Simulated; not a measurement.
# Cs: what changed settings do, part 2 of 2

Aim: change settings of a sound input for Cs at random, sound and unsound, see how each run ends, and step back from each failure until it runs.

DFT PBE, scalar-relativistic, plane waves, PAW for the reference; the trials change it, as their inputs show.

These settings were drawn at random to show what each does; none of the numbers is a converged property of the crystal.

The input of step 2, to which the differences refer:

```yaml
crystal:
  lattice:
    - [3.019011, -4.338132, 0.0]
    - [3.019011, 4.338132, 0.0]
    - [-2.574936, 0.0, 4.413887]
  atoms:
    - { symbol: Cs, position: [0.0, 0.0, 0.5] }
basis:
  ecutwfc: 420
kpoints:
  mp_grid: { grid: [4, 4, 4] }
hamiltonian:
  xc: pbe
scf:
  occupations: { method: gaussian, width: 0.1 }
output:
  forces: true
  stress: true
  eigenvalues: true
```

## (11) Trial 5, with the potentials set back

Input file input.yaml:

```yaml
crystal:
  lattice:
    - [3.019011, -4.338132, 0.0]
    - [3.019011, 4.338132, 0.0]
    - [-2.574936, 0.0, 4.413887]
  atoms:
    - { symbol: Cs, position: [0.0, 0.0, 0.5] }
basis:
  ecutwfc: 170
kpoints:
  mp_grid: { grid: [1, 1, 1] }
  band_path: { path: [VBM, CBM], npoints: 5 }
hamiltonian:
  xc: lda
scf:
  occupations: { method: tetrahedron }
  convergence: { dr2_threshold: "1e-8 eV" }
  max_iter: 92
output:
  forces: true
  stress: true
  eigenvalues: true
```

Command:

```sh
$ dft run input.yaml --threads 1 --pin off --max-ram 1331MiB --backend cpu --events-out ev --progress --plain --runs-dir out
```

The log of the run, cut to the lines that bear on the results:

```text
Warning: scf.occupations.method: one k-point leaves the tetrahedra no width, so the bands are filled by fermi_dirac at 0.0002 eV. In a gap the Fermi level, from which typed energy windows count, stands in the middle, and a product that sums over its own mesh keeps the tetrahedra and [...]
Warning: basis.ecutwfc = 170 eV is below the records' recommended 420 eV, and the density's cutoff is lower with it unless basis.ecutrho_ratio is high enough to keep the records' density cutoff: compare with a run at a higher cutoff
Warning: output.stress: scf.convergence.dr2_threshold = 1e-8 eV is looser than the 1e-10 eV advised for a printed stress (1e-10 eV for each atom of the cell: 1). What an SCF threshold leaves in a stress goes as its square root, and in the free energy as the threshold itself, and one [...]
Warning: RAYON_NUM_THREADS=1 ignored (pool sized by the plan → 1); use --threads N
[...]
Pseudopotentials: kind: paw
Pseudopotential: Cs, paw, valence charge 9, recommended cutoff 420 eV (normal), Cs.paw
Functional definition: SPW92
[...]
Crystal: 1 atoms, lattice volume = 115.616 Å³
Basis set: ecut = 170 eV, 589 PW (Γ)
Bands: 9, of which v1, the nominal top of the filled ones, is band 5 counted from 1 (4 counted from 0)
Symmetry: 4 space group operations
[...]
SCF iter   6: F=-5505.154951 eV  HF=-5505.154951 eV  |F-HF|=1.91e-11  |Δ(HF+E_count)|=  4.87e-10  Δρ=1.76e-7  dr2=3.52e-11  ethr=2.39e-11  ⟨swp⟩=2.0  Hψ=31  notcnv=0
[...]
NSCF: frozen V_eff on 68 k-points
NSCF: frozen V_eff on 68 k-points
NSCF: frozen V_eff on 68 k-points
NSCF: frozen V_eff on 68 k-points
NSCF: frozen V_eff on 68 k-points
NSCF: frozen V_eff on 68 k-points
NSCF: frozen V_eff on 5 k-points
NSCF: frozen V_eff on 41 k-points
NSCF: frozen V_eff on 63 k-points
NSCF: frozen V_eff on 47 k-points
NSCF: frozen V_eff on 50 k-points
NSCF: frozen V_eff on 40 k-points
NSCF: frozen V_eff on 50 k-points
NSCF: frozen V_eff on 30 k-points
NSCF: frozen V_eff on 17 k-points
NSCF: frozen V_eff on 14 k-points
NSCF: frozen V_eff on 3 k-points
NSCF: frozen V_eff on 9 k-points
NSCF: frozen V_eff on 3 k-points
WARN: the band path's VBM lies 2.615 eV over its CBM: any gap on the run's own k-points comes from their sampling
NSCF: frozen V_eff on 6 k-points
SCF converged after 6 iterations
Free energy (F): -5505.154951 eV
[...]
E sigma→0 (E₀):  -5505.154812 eV
Entropy (-TS):   -0.000277 eV (-0.277 meV/atom)
Fermi energy:    0.329274 eV
[...]
--- Forces (eV/Å), atoms counted from 1 ---
  atom   1  Cs     0.00000000     0.00000000     0.00000000
[...]
--- Stress (GPa, compression-positive) ---
        0.125742       0.000000      -0.367238
        0.000000       0.213570       0.000000
       -0.367238       0.000000       0.193573
  P = ⅓ Tr σ = 0.1776 GPa (1.776 kbar)
--- Band table (eV) ---
  k-point 0: bands = ["-21.7747", "-8.4935", "-8.4794", "-8.4677", "0.3293", "4.2130", "4.3700", "4.6686", "5.3106"]
```

Wall time 17 s (1 thread of an x86-64 CPU, shared host); peak memory 0.27 GiB.

The run converges in 6 SCF iterations on 1 irreducible k-points: pressure 0.18 GPa, no gap on the mesh. It warns that the cutoff lies under the recommended one; that the typed SCF threshold is loose for the stress.

## (12) Trial 6

Input file input.yaml:

```yaml
crystal:
  lattice:
    - [3.4327101987, -4.9325921501, 0.0]
    - [3.4327101987, 4.9325921501, 0.0]
    - [-2.9277829952, 0.0, 5.0187279612]
  atoms:
    - { symbol: Cs, position: [0.0, 0.0, 0.5] }
basis:
  ecutwfc: 420
  precision: f64
kpoints:
  mp_grid: { kspacing: 1.3 }
hamiltonian:
  xc: pbe
  hubbard: { sites: [{ species: Cs, l: d }] }
scf:
  occupations: { method: gaussian, width: 0.1 }
  mixing: { ndim: 3, preconditioner: kerker_dos }
  initial_density: { chi_scale: 0, normalization: atom }
  max_iter: 40
output:
  forces: true
  stress: true
  eigenvalues: true
```

Command:

```sh
$ dft run input.yaml --threads 1 --pin off --max-ram 1331MiB --backend cpu --events-out ev --progress --plain --runs-dir out
```

The log of the run:

```text
Error: inconsistent input (hamiltonian.hubbard.sites[].u_eff, hamiltonian.hubbard.sites[].u, hamiltonian.hubbard.sites[].exx): hamiltonian.hubbard: each entry needs `u_eff:` (Dudarev), `u:` and optionally `j:` (Liechtenstein), or `exx:` (on-site exact exchange)
```

Wall time 0.93 s (1 thread, shared host); peak memory 0.09 GiB.

The program refuses the input.

## (13) Trial 6, with the Hubbard term set back

Edit input.yaml of step 12 so:

```diff
@@ -14,3 +14,2 @@
   xc: pbe
-  hubbard: { sites: [{ species: Cs, l: d }] }
 scf:
```

Command:

```sh
$ dft run input.yaml --threads 1 --pin off --max-ram 1331MiB --backend cpu --events-out ev --progress --plain --runs-dir out
```

The log of the run, cut to the lines that bear on the results:

```text
Warning: RAYON_NUM_THREADS=1 ignored (pool sized by the plan → 1); use --threads N
[...]
Pseudopotentials: kind: paw
Pseudopotential: Cs, paw, valence charge 9, recommended cutoff 420 eV (normal), Cs.paw
Functional definition: PBE
[...]
Crystal: 1 atoms, lattice volume = 169.956 Å³
Basis set: ecut = 420 eV, 3315 PW (Γ), exchange–correlation on 90×90×80 points (8 copies of the dense FFT grid, shifted against one another)
Bands: 9, of which v1, the nominal top of the filled ones, is band 5 counted from 1 (4 counted from 0)
Symmetry: 4 space group operations
Space group: C2/m (ITA 12), of the structure as read, at distance tolerance 5.5e-5 Å
k-points: 1
[...]
SCF iter   1: F=—  HF=-5671.465267 eV  |F-HF|=—  |Δ(HF+E_count)|=         —  Δρ=1.56e-3  dr2=1.82e-2  ethr=3.10e-3  ⟨swp⟩=6.0  Hψ=78  notcnv=0
[...]
SCF iter  14: F=-5671.465338 eV  HF=-5671.465338 eV  |F-HF|=8.44e-8  |Δ(HF+E_count)|=   6.34e-8  Δρ=3.44e-6  dr2=6.15e-8  ethr=1.11e-9  ⟨swp⟩=4.0  Hψ=27  notcnv=0
[...]
SCF converged after 14 iterations
Free energy (F): -5671.465338 eV
[...]
E sigma→0 (E₀):  -5671.437128 eV
Entropy (-TS):   -0.056419 eV (-56.419 meV/atom)
Fermi energy:    -0.434891 eV
[...]
--- Forces (eV/Å), atoms counted from 1 ---
  atom   1  Cs     0.00000000    -0.00000000     0.00000000
[...]
--- Stress (GPa, compression-positive) ---
       -0.651143      -0.000000      -0.119294
       -0.000000      -0.627169      -0.000000
       -0.119294      -0.000000      -0.624801
  P = ⅓ Tr σ = -0.6344 GPa (-6.344 kbar)
--- Band table (eV) ---
  k-point 0: bands = ["-23.2338", "-10.0145", "-10.0127", "-10.0105", "-0.4349", "2.9309", "3.0433", "3.2558", "3.7060"]
```

Wall time 6 s (1 thread of an x86-64 CPU, shared host); peak memory 0.3 GiB.

The run converges in 14 SCF iterations on 1 irreducible k-points: energy 717 meV per atom below the reference, pressure -0.63 GPa, no gap on the mesh.

## (14) Trial 7

Edit input.yaml of step 2 so:

```diff
@@ -8,3 +8,3 @@
 basis:
-  ecutwfc: 420
+  ecutwfc: "24 Ha"
 kpoints:
@@ -12,3 +12,3 @@
 hamiltonian:
-  xc: pbe
+  xc: pbesol
 scf:
```

Command:

```sh
$ dft run input.yaml --threads 1 --pin off --max-ram 1331MiB --backend cpu --events-out ev --progress --plain --runs-dir out
```

The log of the run, cut to the lines that bear on the results:

```text
[...]
SCF converged after 6 iterations
Free energy (F): -5585.756057 eV
[...]
E sigma→0 (E₀):  -5585.748244 eV
Entropy (-TS):   -0.015625 eV (-15.625 meV/atom)
Fermi energy:    2.138225 eV
[...]
--- Forces (eV/Å), atoms counted from 1 ---
  atom   1  Cs     0.00000000     0.00000000     0.00000000
[...]
--- Stress (GPa, compression-positive) ---
       -0.085063       0.000000       0.112110
        0.000000      -0.106484       0.000000
        0.112110       0.000000      -0.073138
  P = ⅓ Tr σ = -0.0882 GPa (-0.882 kbar)
--- Band table (eV; the first three rows and the last of 24) ---
  k-point 0: bands = ["-21.7290", "-8.4563", "-8.4440", "-8.4308", "0.4504", "4.3781", "4.5363", "4.8389", "5.4727"]
[...]
```

Run time: 11 s. Hardware: 1 thread of an x86-64 CPU, shared host; peak memory 0.42 GiB.

The run converges in 6 SCF iterations on 24 irreducible k-points: pressure -0.09 GPa, no gap on the mesh.

## (15) Summary of the trials

This closing draws on all 2 parts.

```
trial                                                                                                                           keys drawn  first outcome                      set back  last run, energy against the reference (per atom)  its CPU time
    1                the dispersion correction, the wavefunction cutoff, the SCF limits, the k-points, the occupations, the density cutoff      converged                          none                                                n/a           5 s
    2                                                                                the band count, the wavefunction cutoff, the k-points        refused  the k-points, the band count                                           0.00 meV         3.6 s
    3                                      the structure, the wavefunction cutoff, the SCF limits, the k-points, the occupations, the task        refused               the occupations                                            102 meV         3.4 s
    4                                                                 the band count, the structure, the wavefunction cutoff, the k-points      converged                          none                                          -0.06 meV           3 s
    5  the wavefunction cutoff, the SCF limits, the k-points, the occupations, the potentials, the spin settings, the task, the functional        refused                the potentials                                                n/a         8.8 s
    6                                the Hubbard term, the structure, the SCF limits, the k-points, the mixing, the grid and accuracy keys        refused              the Hubbard term                                           -717 meV         2.4 s
    7                                                                                              the wavefunction cutoff, the functional      converged                          none                                                n/a           6 s
```

Of the 7 drawn inputs in this table 3 converged at once. Energies (at zero smearing) are compared only where functional, U, dispersion, potentials, charge, fields and number of atoms are the reference's. The inputs are trials, many of them unsound on purpose. Their numbers show the effect of the settings and aren't properties of the material.
